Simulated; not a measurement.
# LiCa3: single points about a listed cell, part 2 of 2

Aim: see how energy, forces, stress and gap of LiCa3 answer to random distortions, further strains and shifts, swapped elements, distortions that keep the symmetry. Nothing is relaxed unless a step says so.

DFT PBEsol, scalar-relativistic, plane waves, PAW.

**6. One element swapped, cell strained: Ca → Sr**

Input file input.yaml:

```yaml
crystal:
  lattice:
    - [-2.645355689, 2.645355689, 5.6583859856]
    - [2.645355689, -2.645355689, 5.6583859856]
    - [2.645355689, 2.645355689, -5.6583859856]
  atoms:
    - { symbol: Li, position: [0.0, 0.0, 0.0] }
    - { symbol: Sr, position: [0.75, 0.25, 0.5] }
    - { symbol: Sr, position: [0.25, 0.75, 0.5] }
    - { symbol: Sr, position: [0.5, 0.5, 0.0] }
basis:
  ecutwfc: 420
kpoints:
  mp_grid: { grid: [12, 12, 12] }
hamiltonian:
  xc: pbesol
scf:
  occupations: { method: gaussian, width: 0.1 }
output:
  forces: true
  stress: true
  eigenvalues: true
  populations: true
```

The run is started by

```console
$ dft run input.yaml --threads 1 --pin off --max-ram 1331MiB --backend cpu --events-out ev --progress --plain --runs-dir out
```

Log, shortened:

```text
Warning: RAYON_NUM_THREADS=1 ignored (pool sized by the plan → 1); use --threads N
[...]
Pseudopotentials: kind: paw
Pseudopotential: Li, paw, valence charge 3, recommended cutoff 420 eV (normal), Li.paw
Pseudopotential: Sr, paw, valence charge 10, recommended cutoff 420 eV (normal), Sr.paw
Functional definition: PBEsol
[...]
Crystal: 4 atoms, lattice volume = 158.387 Å³
Basis set: ecut = 420 eV, 3083 PW (Γ), exchange–correlation on 96×96×96 points (8 copies of the dense FFT grid, shifted against one another)
Bands: 21, of which v1, the nominal top of the filled ones, is band 17 counted from 1 (16 counted from 0)
Symmetry: 16 space group operations
Space group: I4/mmm (ITA 139), of the structure as read, at distance tolerance 5.4e-5 Å
k-points: 163 of 1728
[...]
SCF iter   1: F=—  HF=-10679.176513 eV  |F-HF|=—  |Δ(HF+E_count)|=         —  Δρ=2.15e-3  dr2=1.46e-2  ethr=1.77e-3  ⟨swp⟩=8.5  Hψ=19837  notcnv=0
[...]
SCF converged after 6 iterations
Free energy (F): -10679.173136 eV
[...]
E sigma→0 (E₀):  -10679.163893 eV
Entropy (-TS):   -0.018486 eV (-4.622 meV/atom)
Fermi energy:    5.584951 eV
[...]
--- Forces (eV/Å), atoms counted from 1 ---
  atom   1  Li    -0.00000000     0.00000000     0.00000000
  atom   2  Sr     0.00000000     0.00000000     0.00000000
  atom   3  Sr     0.00000000    -0.00000000     0.00000000
  atom   4  Sr    -0.00000000     0.00000000    -0.00000000
[...]
--- Stress (GPa, compression-positive) ---
        2.018810       0.000000       0.000000
        0.000000       2.018810       0.000000
        0.000000       0.000000       1.948601
  P = ⅓ Tr σ = 1.9954 GPa (19.954 kbar)
--- Band table (eV; the first three rows and the last of 163) ---
[... band rows left out ...]
[...]
--- Löwdin populations: 4 sites ---
  site symbol       q [e]
     0     Li      3.3732
     1     Sr      9.3935
     2     Sr      9.3935
     3     Sr      9.4640
  spilling = 0.041694 (of n_electrons = 33.000000)
```

Run time: 54 s. Hardware: 1 thread of an x86-64 CPU, shared host; peak memory 0.69 GiB.

Per atom:

```csv
atom,Löwdin electrons
Li1,3.37
Sr2,9.39
Sr3,9.39
Sr4,9.46
```

The Löwdin counts miss 1.38 of the 33 electrons, which the atomic orbitals do not span, so they are no charges.

**7. Substitution of an element, cell strained: Ca → Mg, first probe**

What differs from the listed cell: Mg takes all sites of Ca, and lengths are scaled by 0.904 as a first guess of the size; strain xx, yy, zz, yz, xz, xy = +3.2, +3.2, +3.2, +0.0, +0.0, +0.0 %.

Input file input.yaml:

```yaml
crystal:
  lattice:
    - [-2.423898994, 2.423898994, 5.1846926125]
    - [2.423898994, -2.423898994, 5.1846926125]
    - [2.423898994, 2.423898994, -5.1846926125]
  atoms:
    - { symbol: Li, position: [0.0, 0.0, 0.0] }
    - { symbol: Mg, position: [0.75, 0.25, 0.5] }
    - { symbol: Mg, position: [0.25, 0.75, 0.5] }
    - { symbol: Mg, position: [0.5, 0.5, 0.0] }
basis:
  ecutwfc: 420
kpoints:
  mp_grid: { grid: [6, 6, 6] }
hamiltonian:
  xc: pbesol
scf:
  occupations: { method: gaussian, width: 0.1 }
output:
  forces: true
  stress: true
  eigenvalues: true
```

The run is started by

```console
$ dft run input.yaml --threads 1 --pin off --max-ram 1331MiB --backend cpu --events-out ev --progress --plain --runs-dir out
```

Log, shortened:

```text
Warning: RAYON_NUM_THREADS=1 ignored (pool sized by the plan → 1); use --threads N
[...]
[... 2 set-up lines as earlier in the session ...]
Pseudopotential: Mg, paw, valence charge 10, recommended cutoff 420 eV (normal), Mg.paw
[... 1 set-up line as earlier in the session ...]
[...]
Crystal: 4 atoms, lattice volume = 121.846 Å³
Basis set: ecut = 420 eV, 2373 PW (Γ), exchange–correlation on 90×90×90 points (8 copies of the dense FFT grid, shifted against one another)
Bands: 21, of which v1, the nominal top of the filled ones, is band 17 counted from 1 (16 counted from 0)
[... 1 set-up line as earlier in the session ...]
Space group: I4/mmm (ITA 139), of the structure as read, at distance tolerance 5.0e-5 Å
k-points: 30 of 216
[...]
SCF iter   1: F=—  HF=-5938.419742 eV  |F-HF|=—  |Δ(HF+E_count)|=         —  Δρ=1.32e-3  dr2=1.55e-3  ethr=1.77e-3  ⟨swp⟩=5.9  Hψ=2858  notcnv=0
[...]
SCF iter   6: F=-5938.418020 eV  HF=-5938.418020 eV  |F-HF|=5.38e-9  |Δ(HF+E_count)|=   1.80e-8  Δρ=2.42e-6  dr2=1.54e-8  ethr=3.03e-10  ⟨swp⟩=5.9  Hψ=2269  notcnv=0
[...]
SCF converged after 6 iterations
Free energy (F): -5938.418020 eV
[...]
E sigma→0 (E₀):  -5938.408862 eV
Entropy (-TS):   -0.018315 eV (-4.579 meV/atom)
Fermi energy:    2.628617 eV
[...]
--- Forces (eV/Å), atoms counted from 1 ---
  atom   1  Li    -0.00000000     0.00000000    -0.00000000
  atom   2  Mg     0.00000000     0.00000000     0.00000000
  atom   3  Mg     0.00000000    -0.00000000     0.00000000
  atom   4  Mg     0.00000000     0.00000000     0.00000000
[...]
--- Stress (GPa, compression-positive) ---
       -4.816960       0.000000      -0.000000
        0.000000      -4.816960       0.000000
        0.000000       0.000000      -6.163412
  P = ⅓ Tr σ = -5.2658 GPa (-52.658 kbar)
--- Band table (eV; the first three rows and the last of 30) ---
[... band rows left out ...]
[...]
```

Run time: 5.6 s. Hardware: 1 thread of an x86-64 CPU, shared host; peak memory 0.43 GiB.

**8. One element swapped, cell strained: Ca → Mg**

Changes to input.yaml since step 7:

```diff
@@ -13,3 +13,3 @@
 kpoints:
-  mp_grid: { grid: [6, 6, 6] }
+  mp_grid: { grid: [12, 12, 12] }
 hamiltonian:
```

The run is started by

```console
$ dft run input.yaml --threads 1 --pin off --max-ram 1331MiB --backend cpu --events-out ev --progress --plain --runs-dir out
```

Log, shortened:

```text
Warning: RAYON_NUM_THREADS=1 ignored (pool sized by the plan → 1); use --threads N
[...]
[... 4 set-up lines as earlier in the session ...]
[...]
Crystal: 4 atoms, lattice volume = 121.846 Å³
Basis set: ecut = 420 eV, 2373 PW (Γ), exchange–correlation on 90×90×90 points (8 copies of the dense FFT grid, shifted against one another)
Bands: 21, of which v1, the nominal top of the filled ones, is band 17 counted from 1 (16 counted from 0)
[... 2 set-up lines as earlier in the session ...]
k-points: 163 of 1728
[...]
SCF iter   1: F=—  HF=-5938.437684 eV  |F-HF|=—  |Δ(HF+E_count)|=         —  Δρ=1.27e-3  dr2=1.04e-3  ethr=1.77e-3  ⟨swp⟩=5.9  Hψ=15334  notcnv=0
[...]
SCF iter   6: F=-5938.435947 eV  HF=-5938.435947 eV  |F-HF|=7.44e-10  |Δ(HF+E_count)|=   4.55e-8  Δρ=1.95e-6  dr2=5.30e-9  ethr=3.03e-10  ⟨swp⟩=5.3  Hψ=11276  notcnv=0
[...]
SCF converged after 6 iterations
Free energy (F): -5938.435947 eV
[...]
E sigma→0 (E₀):  -5938.430489 eV
Entropy (-TS):   -0.010916 eV (-2.729 meV/atom)
Fermi energy:    2.626868 eV
[...]
--- Forces (eV/Å), atoms counted from 1 ---
  atom   1  Li    -0.00000000     0.00000000    -0.00000000
  atom   2  Mg     0.00000000     0.00000000     0.00000000
  atom   3  Mg     0.00000000     0.00000000     0.00000000
  atom   4  Mg     0.00000000     0.00000000     0.00000000
[...]
--- Stress (GPa, compression-positive) ---
       -5.060373       0.000000       0.000000
        0.000000      -5.060373      -0.000000
       -0.000000       0.000000      -5.678934
  P = ⅓ Tr σ = -5.2666 GPa (-52.666 kbar)
--- Band table (eV; the first three rows and the last of 163) ---
[... band rows left out ...]
[...]
```

Run time: 26 s. Hardware: 1 thread of an x86-64 CPU, shared host; peak memory 0.62 GiB.

**9. A distortion that keeps the symmetry**

The change: strain xx, yy, zz, yz, xz, xy = -6.4, -6.4, +2.6, +0.0, +0.0, +0.0 %.

Input file input.yaml:

```yaml
crystal:
  lattice:
    - [-2.4332030753, 2.4332030753, 5.7049875476]
    - [2.4332030753, -2.4332030753, 5.7049875476]
    - [2.4332030753, 2.4332030753, -5.7049875476]
  atoms:
    - { symbol: Li, position: [0.0, 0.0, 0.0] }
    - { symbol: Ca, position: [0.75, 0.25, 0.5] }
    - { symbol: Ca, position: [0.25, 0.75, 0.5] }
    - { symbol: Ca, position: [0.5, 0.5, 0.0] }
basis:
  ecutwfc: 420
kpoints:
  mp_grid: { grid: [12, 12, 12] }
hamiltonian:
  xc: pbesol
scf:
  occupations: { method: gaussian, width: 0.1 }
output:
  forces: true
  stress: true
  eigenvalues: true
  populations: true
```

The run is started by

```console
$ dft run input.yaml --threads 1 --pin off --max-ram 1331MiB --backend cpu --events-out ev --progress --plain --runs-dir out
```

Log:

```text
Warning: RAYON_NUM_THREADS=1 ignored (pool sized by the plan → 1); use --threads N
Engine: dft, x86_64-unknown-linux-gnu
[... 4 set-up lines as earlier in the session ...]
  exchange = pbesol_x
  correlation = pbesol_c
Crystal: 4 atoms, lattice volume = 135.105 Å³
Basis set: ecut = 420 eV, 2615 PW (Γ), exchange–correlation on 90×90×90 points (8 copies of the dense FFT grid, shifted against one another)
Bands: 21, of which v1, the nominal top of the filled ones, is band 17 counted from 1 (16 counted from 0)
[... 1 set-up line as earlier in the session ...]
Space group: I4/mmm (ITA 139), of the structure as read, at distance tolerance 5.1e-5 Å
k-points: 163 of 1728
Non-local potential: Li, projectors of the file, l = 0: 3, l = 1: 2, l = 2: 1
Non-local potential: Ca, projectors of the file, l = 0: 3, l = 1: 2, l = 2: 2
PAW form: soft (Blöchl's): semilocal exchange-correlation on the pseudo side does not see the compensation charge
PAW frozen core: Ca, regenerated for the run's functional, and the local potential with it (the file was generated under x = pbe(κ = 0.804, μ = 0.2195149727645171), c = pbe(β = 0.06672455060314922))
PAW one-centre angular grid: Li, 110 points (default); XC on 64 Gauss nodes
PAW one-centre angular grid: Ca, 110 points (default); XC on 64 Gauss nodes
Initial density: superposition of atomic densities (neutral atoms: chi_scale 0, normalization atom), corrected by the library's trained network
Initial wavefunctions: pseudopotential atomic-orbital guess
Functional: x = pbesol(κ = 0.804, μ = 0.12345679012345678), c = pbesol(β = 0.046)
SCF iter   1: F=—  HF=-5583.856098 eV  |F-HF|=—  |Δ(HF+E_count)|=         —  Δρ=2.61e-3  dr2=2.41e-2  ethr=1.77e-3  ⟨swp⟩=7.4  Hψ=19185  notcnv=0
preconditioner: auto → Kerker (q_TF=auto, 2.157 Å⁻¹)  [metal: Δε(μ)=0.011 eV  Ē_g=2.177 eV  σ=0.100 eV  W_gap=0.06  n_scr=30 (ndim 8)  ℏωp=8.5 eV  f_vac=0.000  D(μ)=3.86/eV (n_scr^D=32)]
SCF iter   2: F=—  HF=-5583.852397 eV  |F-HF|=—  |Δ(HF+E_count)|=   3.70e-3  Δρ=1.57e-3  dr2=1.15e-2  ethr=7.31e-5  ⟨swp⟩=1.3  Hψ=4800  notcnv=0
SCF iter   3: F=—  HF=-5583.849760 eV  |F-HF|=—  |Δ(HF+E_count)|=   2.64e-3  Δρ=2.30e-4  dr2=1.75e-4  ethr=3.49e-5  ⟨swp⟩=2.0  Hψ=3992  notcnv=0
SCF iter   4: F=—  HF=-5583.849729 eV  |F-HF|=—  |Δ(HF+E_count)|=   3.10e-5  Δρ=1.05e-4  dr2=4.14e-5  ethr=5.29e-7  ⟨swp⟩=2.0  Hψ=3938  notcnv=0
SCF iter   5: F=—  HF=-5583.849594 eV  |F-HF|=—  |Δ(HF+E_count)|=   1.35e-4  Δρ=2.84e-5  dr2=2.77e-6  ethr=1.26e-7  ⟨swp⟩=2.0  Hψ=3995  notcnv=0
SCF iter   6: F=—  HF=-5583.849594 eV  |F-HF|=—  |Δ(HF+E_count)|=   7.87e-7  Δρ=7.88e-6  dr2=1.48e-7  ethr=8.38e-9  ⟨swp⟩=2.0  Hψ=4015  notcnv=0
```

Run time: 36 s. Hardware: 1 thread of an x86-64 CPU, shared host.

Time ran out before the run ended; nothing from it is used below.

**10. Summary of results**

The summary covers parts 1 to 2.

```
step                                         case  energy (meV/atom)  pressure (GPa)  largest force (eV/Å)  gap on the mesh (eV)
   2              a change within the space group               +0.0            -0.2                  0.00                  0.00
   4       random moves and strain, cell strained             +22.5*             1.1                  0.16                  0.00
   6  one element swapped, cell strained: Ca → Sr                n/a             2.0                  0.00                  0.00
   8  one element swapped, cell strained: Ca → Mg                n/a            -5.3                  0.00                  0.00
   9         a distortion that keeps the symmetry            timeout
```

Energies are counted from step 2, with the smearing taken to zero; a star marks another k mesh, which can shift energies by itself, so starred rows don't rank against the others. Other atoms or functionals have another zero of energy (n/a). A gap of 0.00 means none on the mesh at this level.

Among the distorted cells of the listed formula and level the largest force, 0.16 eV/Å, acts on Ca4 in step 4. The distorted cells of the listed formula and level show no gap on the mesh.
